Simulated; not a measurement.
# BaAlGeH: a line through a two-coordinate scan, part 2 of 2

How does the energy of BaAlGeH (P3m1, No. 156; 4 atoms in the cell) vary with c/a of the conventional cell, at volume per atom = 22.55 Å³?

DFT PBE, scalar-relativistic, plane waves, PAW. The steps go on from the part before.

### Step 6. Grid point (22.55 Å³, 1.274)

File input.yaml:

```yaml
crystal:
  lattice:
    - [4.3403166734, 0.0, 0.0]
    - [-2.1701583367, 3.7588244996, 0.0]
    - [0.0, 0.0, 5.5295634419]
  atoms:
    - { symbol: Ba, position: [0.0, 0.0, 0.0001200456] }
    - { symbol: Al, position: [0.6666666667, 0.3333333333, 0.5409453615] }
    - { symbol: Ge, position: [0.3333333333, 0.6666666667, 0.4510347848] }
    - { symbol: H, position: [0.6666666667, 0.3333333333, 0.8727998081] }
basis:
  ecutwfc: 520.0
kpoints:
  mp_grid: { grid: [9, 9, 6] }
hamiltonian:
  xc: pbe
scf:
  occupations: { method: gaussian, width: 0.05 }
output:
  forces: true
  stress: true
  eigenvalues: true
```

Command:

```bash
dft run input.yaml --threads 1 --pin off --max-ram 2048MiB --backend cpu --events-out ev --progress --plain --runs-dir out
```

The log of the run:

```text
Warning: RAYON_NUM_THREADS=1 ignored (pool sized by the plan → 1); use --threads N
Engine: dft, aarch64-unknown-linux-gnu
Pseudopotentials: kind: paw
Pseudopotential: Ba, paw, valence charge 10, recommended cutoff 420 eV (normal), Ba.paw
Pseudopotential: Al, paw, valence charge 3, recommended cutoff 420 eV (normal), Al.paw
Pseudopotential: Ge, paw, valence charge 14, recommended cutoff 420 eV (normal), Ge.paw
Pseudopotential: H, paw, valence charge 1, recommended cutoff 420 eV (normal), H.paw
Functional definition: PBE
  parameter kappa = 0.804
  parameter beta = 0.06672455060314922
  exchange = pbe_x(kappa = kappa, mu = beta*pi^2/3)
  correlation = pbe_c(beta = beta)
Crystal: 4 atoms, lattice volume = 90.212 Å³
Basis set: ecut = 520 eV, 2397 PW (Γ), exchange–correlation on 72×72×90 points (8 copies of the dense FFT grid, shifted against one another)
Bands: 18, of which v1, the nominal top of the filled ones, is band 14 counted from 1 (13 counted from 0)
Symmetry: 6 space group operations
Space group: P3m1 (ITA 156), of the structure as read, at distance tolerance 4.5e-5 Å
k-points: 62 of 486 (time reversal used)
Non-local potential: Ba, projectors of the file, l = 0: 3, l = 1: 2, l = 2: 2, l = 3: 2
Non-local potential: Al, projectors of the file, l = 0: 2, l = 1: 2, l = 2: 1
Non-local potential: Ge, projectors of the file, l = 0: 2, l = 1: 2, l = 2: 3, l = 3: 1
Non-local potential: H, projectors of the file, l = 0: 2, l = 1: 1
PAW form: soft (Blöchl's): semilocal exchange-correlation on the pseudo side does not see the compensation charge
PAW one-centre angular grid: Ba, 194 points (default); XC on 64 Gauss nodes
PAW one-centre angular grid: Al, 110 points (default); XC on 64 Gauss nodes
PAW one-centre angular grid: Ge, 590 points (default); XC on 64 Gauss nodes
PAW one-centre angular grid: H, 110 points (default); XC on 64 Gauss nodes
Initial density: superposition of atomic densities (neutral atoms: chi_scale 0, normalization atom), corrected by the library's trained network
Initial wavefunctions: pseudopotential atomic-orbital guess
Functional: x = pbe(κ = 0.804, μ = 0.2195149727645171), c = pbe(β = 0.06672455060314922)
SCF iter   1: F=—  HF=-10799.978628 eV  |F-HF|=—  |Δ(HF+E_count)|=         —  Δρ=2.18e-3  dr2=4.97e-3  ethr=1.77e-3  ⟨swp⟩=7.5  Hψ=6816  notcnv=0
preconditioner: auto → Resta (q_TF=auto, 2.245 Å⁻¹)  ε∞=3.5  [insulator: Δε(μ)=0.689 eV  Ē_g=9.904 eV  σ=0.050 eV  W_gap=1.00  n_scr=20 (ndim 8)  ℏωp=15.6 eV  f_vac=0.000  D(μ)=0.00/eV (n_scr^D=0)  ε∞_Penn≈3.5]
SCF iter   2: F=—  HF=-10799.978236 eV  |F-HF|=—  |Δ(HF+E_count)|=   3.92e-4  Δρ=1.32e-3  dr2=1.93e-3  ethr=1.78e-5  ⟨swp⟩=2.5  Hψ=2270  notcnv=0
SCF iter   3: F=—  HF=-10799.978551 eV  |F-HF|=—  |Δ(HF+E_count)|=   3.15e-4  Δρ=5.54e-4  dr2=3.31e-4  ethr=6.88e-6  ⟨swp⟩=2.0  Hψ=1922  notcnv=0
SCF iter   4: F=—  HF=-10799.978284 eV  |F-HF|=—  |Δ(HF+E_count)|=   2.66e-4  Δρ=1.81e-4  dr2=6.49e-5  ethr=1.18e-6  ⟨swp⟩=2.0  Hψ=1922  notcnv=0
SCF iter   5: F=—  HF=-10799.978290 eV  |F-HF|=—  |Δ(HF+E_count)|=   5.59e-6  Δρ=5.67e-5  dr2=5.51e-6  ethr=2.32e-7  ⟨swp⟩=2.0  Hψ=1922  notcnv=0
SCF iter   6: F=—  HF=-10799.978290 eV  |F-HF|=—  |Δ(HF+E_count)|=   2.71e-7  Δρ=2.00e-5  dr2=5.46e-7  ethr=1.97e-8  ⟨swp⟩=3.0  Hψ=1736  notcnv=0
SCF iter   7: F=-10799.978290 eV  HF=-10799.978290 eV  |F-HF|=5.59e-8  |Δ(HF+E_count)|=   3.03e-9  Δρ=6.26e-6  dr2=4.98e-8  ethr=3.57e-10  ⟨swp⟩=5.7  Hψ=5443  notcnv=0
SCF 1 converged in 7 iterations: F = -10799.978290 eV  dr2 = 4.98e-8
SCF converged after 7 iterations
Free energy (F): -10799.978290 eV
Harris-Foulkes:  -10799.978290 eV  (|F-HF|=5.59e-8)
Internal energy: -10799.978290 eV  (E = F + TS)
E sigma→0 (E₀):  -10799.978290 eV
Fermi energy:    7.606438 eV
--- Per-component energies (eV) ---
  E_band       = -199.187781
  E_kinetic    = 315.218451
  E_local      = -3049.792921  (includes V_loc(G=0)·N_el)
  E_nonlocal   = 486.930880
  E_hartree    = 1321.298731
  E_xc         = -292.251884
  E_vxc        = -240.717283  (∫ρ·V_xc dr)
  E_paw        = -7713.654020  (= ΣΔE_a)
  E_vpaw       = -353.435115  (= ΣTr[D̂ρ^β])
  E_aug_tail   = -0.000271  (compensation charges beyond the density's cutoff)
  E_ewald      = -1867.727255
  E_smearing   = -0.000000  (= −TS)
  E_closure    = -0.000000  (closes the sum)
  Σ components = -10799.978290   (vs F -10799.978290, Δ=0.00e0)
--- Forces (eV/Å), atoms counted from 1 ---
  atom   1  Ba     0.00000000    -0.00000000    -0.00918380
  atom   2  Al     0.00000000     0.00000000     0.28156180
  atom   3  Ge     0.00000000    -0.00000000     0.01979559
  atom   4  H     -0.00000000    -0.00000000    -0.29215060
  max |Σ_I F_I| component: 2.30e-5 eV/Å
--- Stress (GPa, compression-positive) ---
        0.020086       0.000000      -0.000000
        0.000000       0.020086      -0.000000
       -0.000000       0.000000      -3.567097
  P = ⅓ Tr σ = -1.1756 GPa (-11.756 kbar)
--- Band table (eV; the first three rows and the last of 62) ---
  k-point 0: bands = ["-20.3524", "-16.1193", "-16.1193", "-16.0876", "-16.0876", "-16.0871", "-5.6930", "-5.3616", "-5.3616", "-1.9476", "2.8819", "6.1391", "6.9770", "6.9770", "8.4510", "10.4117", "10.4117", "11.2647"]
  k-point 1: bands = ["-20.3521", "-16.1193", "-16.1193", "-16.0876", "-16.0876", "-16.0871", "-5.7369", "-5.3606", "-5.3606", "-1.8105", "2.6679", "6.3270", "7.0362", "7.0362", "8.4813", "10.0013", "10.0013", "10.7363"]
  k-point 2: bands = ["-20.3514", "-16.1193", "-16.1193", "-16.0877", "-16.0877", "-16.0871", "-5.8196", "-5.3587", "-5.3587", "-1.5166", "2.2458", "6.7367", "7.1714", "7.1714", "8.4969", "9.5113", "9.5113", "10.0745"]
  k-point 61: bands = ["-20.3003", "-16.1184", "-16.1174", "-16.0884", "-16.0879", "-16.0850", "-5.8333", "-5.7206", "-5.5978", "-0.3014", "1.5447", "4.1997", "4.9015", "6.7250", "10.0060", "10.6049", "11.1257", "11.5694"]
```

Run time: 15 s. Hardware: 1 thread of Arm Neoverse V2, shared host; peak memory 0.42 GiB.

On the map this point reads 14 meV/atom.

### Step 7. Point (22.55 Å³, 1.354)

input.yaml: that of step 6 with these lines changed.

```diff
@@ -2,5 +2,5 @@
   lattice:
-    - [4.3403166734, 0.0, 0.0]
-    - [-2.1701583367, 3.7588244996, 0.0]
-    - [0.0, 0.0, 5.5295634419]
+    - [4.2534083914, 0.0, 0.0]
+    - [-2.1267041957, 3.6835597196, 0.0]
+    - [0.0, 0.0, 5.7578389395]
   atoms:
@@ -22 +22,5 @@
   eigenvalues: true
+  write_density: true
+  write_potential: true
+  elf: true
+  volumetric_format: npy
```

Command:

```bash
dft run input.yaml --threads 1 --pin off --max-ram 2048MiB --backend cpu --events-out ev --progress --plain --runs-dir out
```

The log of the run:

```text
Warning: RAYON_NUM_THREADS=1 ignored (pool sized by the plan → 1); use --threads N
[... 11 set-up lines as earlier in the session ...]
Crystal: 4 atoms, lattice volume = 90.212 Å³
Basis set: ecut = 520 eV, 2415 PW (Γ), exchange–correlation on 64×64×90 points (8 copies of the dense FFT grid, shifted against one another)
Bands: 18, of which v1, the nominal top of the filled ones, is band 14 counted from 1 (13 counted from 0)
[... 2 set-up lines as earlier in the session ...]
k-points: 62 of 486 (time reversal used)
[... 12 set-up lines as earlier in the session ...]
SCF iter   1: F=—  HF=-10799.849838 eV  |F-HF|=—  |Δ(HF+E_count)|=         —  Δρ=2.16e-3  dr2=4.96e-3  ethr=1.77e-3  ⟨swp⟩=7.6  Hψ=6874  notcnv=0
preconditioner: auto → Resta (q_TF=auto, 2.245 Å⁻¹)  ε∞=3.5  [insulator: Δε(μ)=0.581 eV  Ē_g=9.884 eV  σ=0.050 eV  W_gap=1.00  n_scr=22 (ndim 8)  ℏωp=15.6 eV  f_vac=0.000  D(μ)=0.00/eV (n_scr^D=0)  ε∞_Penn≈3.5]
SCF iter   2: F=—  HF=-10799.849871 eV  |F-HF|=—  |Δ(HF+E_count)|=   3.33e-5  Δρ=1.39e-3  dr2=2.09e-3  ethr=1.77e-5  ⟨swp⟩=2.7  Hψ=2336  notcnv=0
SCF iter   3: F=—  HF=-10799.850447 eV  |F-HF|=—  |Δ(HF+E_count)|=   5.76e-4  Δρ=6.34e-4  dr2=4.08e-4  ethr=7.46e-6  ⟨swp⟩=2.0  Hψ=1922  notcnv=0
SCF iter   4: F=—  HF=-10799.850109 eV  |F-HF|=—  |Δ(HF+E_count)|=   3.38e-4  Δρ=2.12e-4  dr2=5.42e-5  ethr=1.46e-6  ⟨swp⟩=2.0  Hψ=1920  notcnv=0
SCF iter   5: F=—  HF=-10799.850104 eV  |F-HF|=—  |Δ(HF+E_count)|=   4.43e-6  Δρ=5.41e-5  dr2=3.15e-6  ethr=1.94e-7  ⟨swp⟩=2.0  Hψ=1922  notcnv=0
SCF iter   6: F=—  HF=-10799.850107 eV  |F-HF|=—  |Δ(HF+E_count)|=   2.35e-6  Δρ=1.84e-5  dr2=4.08e-7  ethr=1.12e-8  ⟨swp⟩=2.0  Hψ=1922  notcnv=0
SCF iter   7: F=—  HF=-10799.850107 eV  |F-HF|=—  |Δ(HF+E_count)|=   9.92e-8  Δρ=8.38e-6  dr2=1.00e-7  ethr=3.57e-10  ⟨swp⟩=9.2  Hψ=8786  notcnv=0
SCF iter   8: F=-10799.850107 eV  HF=-10799.850107 eV  |F-HF|=1.35e-8  |Δ(HF+E_count)|=   3.82e-8  Δρ=2.74e-6  dr2=1.08e-8  ethr=3.57e-10  ⟨swp⟩=8.9  Hψ=6638  notcnv=0
SCF 1 converged in 8 iterations: F = -10799.850107 eV  dr2 = 1.08e-8
SCF converged after 8 iterations
Free energy (F): -10799.850107 eV
Harris-Foulkes:  -10799.850107 eV  (|F-HF|=1.35e-8)
Internal energy: -10799.850107 eV  (E = F + TS)
E sigma→0 (E₀):  -10799.850107 eV
Fermi energy:    7.749024 eV
--- Per-component energies (eV) ---
  E_band       = -198.585864
  E_kinetic    = 315.741811
  E_local      = -3060.340314  (includes V_loc(G=0)·N_el)
  E_nonlocal   = 487.128279
  E_hartree    = 1326.679388
  E_xc         = -292.488720
  E_vxc        = -241.021059  (∫ρ·V_xc dr)
  E_paw        = -7713.683308  (= ΣΔE_a)
  E_vpaw       = -353.458349  (= ΣTr[D̂ρ^β])
  E_aug_tail   = -0.000281  (compensation charges beyond the density's cutoff)
  E_ewald      = -1862.886962
  E_smearing   = -0.000000  (= −TS)
  E_closure    = -0.000000  (closes the sum)
  Σ components = -10799.850107   (vs F -10799.850107, Δ=0.00e0)
--- Forces (eV/Å), atoms counted from 1 ---
  atom   1  Ba     0.00000000    -0.00000000    -0.01139202
  atom   2  Al     0.00000000     0.00000000     0.36113415
  atom   3  Ge     0.00000000    -0.00000000     0.03563498
  atom   4  H     -0.00000000    -0.00000000    -0.38538139
  max |Σ_I F_I| component: 4.28e-6 eV/Å
--- Stress (GPa, compression-positive) ---
        2.290337       0.000000      -0.000000
        0.000000       2.290337      -0.000000
       -0.000000      -0.000000      -5.390497
  P = ⅓ Tr σ = -0.2699 GPa (-2.699 kbar)
--- Band table (eV; the first three rows and the last of 62) ---
  k-point 0: bands = ["-20.4460", "-16.0240", "-16.0240", "-16.0077", "-16.0015", "-16.0015", "-5.7718", "-5.4145", "-5.4145", "-1.9920", "2.9037", "5.9229", "7.2262", "7.2262", "8.8308", "10.4116", "10.4116", "11.3274"]
  k-point 1: bands = ["-20.4458", "-16.0240", "-16.0240", "-16.0077", "-16.0015", "-16.0015", "-5.8062", "-5.4139", "-5.4139", "-1.8742", "2.6931", "6.1253", "7.2770", "7.2770", "8.8274", "10.1179", "10.1179", "10.7003"]
  k-point 2: bands = ["-20.4454", "-16.0240", "-16.0240", "-16.0077", "-16.0015", "-16.0015", "-5.8715", "-5.4128", "-5.4128", "-1.6228", "2.2900", "6.5476", "7.3922", "7.3922", "8.7705", "9.6916", "9.6916", "10.0489"]
  k-point 61: bands = ["-20.3807", "-16.0232", "-16.0219", "-16.0051", "-16.0022", "-16.0018", "-5.9619", "-5.8355", "-5.6359", "-0.2527", "1.6876", "4.2646", "4.8421", "6.7656", "9.8438", "10.3977", "10.6761", "11.1593"]
```

It took 22 s on 1 thread of Arm Neoverse V2, shared host; peak memory 0.41 GiB.

Density in a lattice plane of the grid's cell (edges 4.25 and 5.76 Å, at 0.333 of the third edge), which holds Al and H.

Values in e/Å³, 12 rows by 8 columns:
```
0.13 0.22 0.19 0.11 0.21 0.86 0.57 0.15
0.08 0.09 0.09 0.08 0.24 0.98 0.65 0.16
0.07 0.06 0.06 0.08 0.17 0.36 0.30 0.13
0.11 0.09 0.09 0.12 0.17 0.18 0.18 0.15
0.17 0.15 0.15 0.19 0.17 0.07 0.09 0.20
0.22 0.21 0.21 0.23 0.20 0.07 0.10 0.23
0.20 0.20 0.20 0.20 0.20 0.14 0.16 0.20
0.13 0.15 0.14 0.13 0.12 0.11 0.11 0.12
0.08 0.10 0.09 0.07 0.06 0.06 0.06 0.06
0.07 0.11 0.10 0.06 0.04 0.04 0.04 0.04
0.12 0.23 0.19 0.08 0.05 0.06 0.06 0.06
0.16 0.32 0.27 0.12 0.11 0.19 0.17 0.10
```
Columns run along the first of these edges and rows up along the second, over one cell in 8 and 12 even steps from the bottom left corner. Atoms in the plane (fractional): Al at (0.67, 0.54), H at (0.67, 0.87).

ELF in the same plane.

Values, 12 rows by 8 columns:
```
0.16 0.49 0.39 0.11 0.78 1.00 0.99 0.40
0.07 0.13 0.10 0.10 0.86 1.00 0.99 0.54
0.13 0.10 0.11 0.17 0.57 0.92 0.86 0.39
0.43 0.38 0.40 0.44 0.41 0.42 0.40 0.43
0.67 0.53 0.57 0.70 0.37 0.10 0.04 0.61
0.70 0.52 0.56 0.75 0.51 0.12 0.06 0.73
0.65 0.50 0.54 0.68 0.65 0.22 0.34 0.71
0.52 0.50 0.50 0.53 0.49 0.39 0.42 0.51
0.24 0.23 0.24 0.24 0.23 0.20 0.20 0.23
0.08 0.14 0.12 0.07 0.06 0.08 0.07 0.06
0.20 0.46 0.39 0.10 0.07 0.29 0.21 0.06
0.29 0.64 0.57 0.14 0.31 0.94 0.84 0.15
```
Columns run along the first of these edges and rows up along the second, over one cell in 8 and 12 even steps from the bottom left corner. Atoms in the plane (fractional): Al at (0.67, 0.54), H at (0.67, 0.87).

Both are smooth fields of the valence electrons: close to the nuclei they are not physical.

Outside the cores ELF peaks at 1.00 at H; 0.89 on the Al–Ge line, 1.1 Å from Al; 0.78 beside Ge, off the lines to its neighbours, 1.4 Å from Ge.

On the map this point reads 46 meV/atom.

### Step 8. Results

This closing draws on all 2 parts.

| c/a of the conventional cell | step | energy (meV/atom) | slope (meV/atom per unit) | pressure (GPa) | band gap on the k-mesh (eV) | largest force on an atom (eV/Å) |
| --- | --- | --- | --- | --- | --- | --- |
| 1.000 | 3 | 118 | −1205 | −2.04 | 0.27 | 1.50 |
| 1.062 | 4 | 57 | −765 | −2.22 | 0.54 | 0.77 |
| 1.129 | – | 19 | −376 | −2.14 | 0.73 | 0.25 |
| 1.199 | 5 | 5 | −36 | −1.80 | 0.78 | 0.09 |
| 1.274 | 6 | 14 | 264 | −1.18 | 0.71 | 0.29 |
| 1.354 | 7 | 46 | 532 | −0.27 | 0.58 | 0.39 |
| 1.438 | – | 102 | 775 | 0.92 | 0.37 | 0.40 |

Energies count from the relaxed crystal. Rows without a step come from runs not printed here or follow by symmetry. Slopes come from the forces (and the stress, where the cell changes), not from differences of energies.

In words: The lowest point of the line is at 1.199, 5 meV/atom from the zero. A fit to energies and slopes at the lowest point and its two neighbours puts the minimum at 1.2074, with a curvature of about 4300 meV/atom per (unit)². The highest point computed, at 1.000, lies 113 meV/atom above the lowest. This is one cut through a surface in two coordinates; the map's lowest point lies off it. A rigid map gives upper bounds: relaxing the other coordinates can only lower a point.

The gaps are Kohn-Sham values of a semilocal functional, not quasiparticle or optical gaps. Such gaps usually fall short of the measured ones.
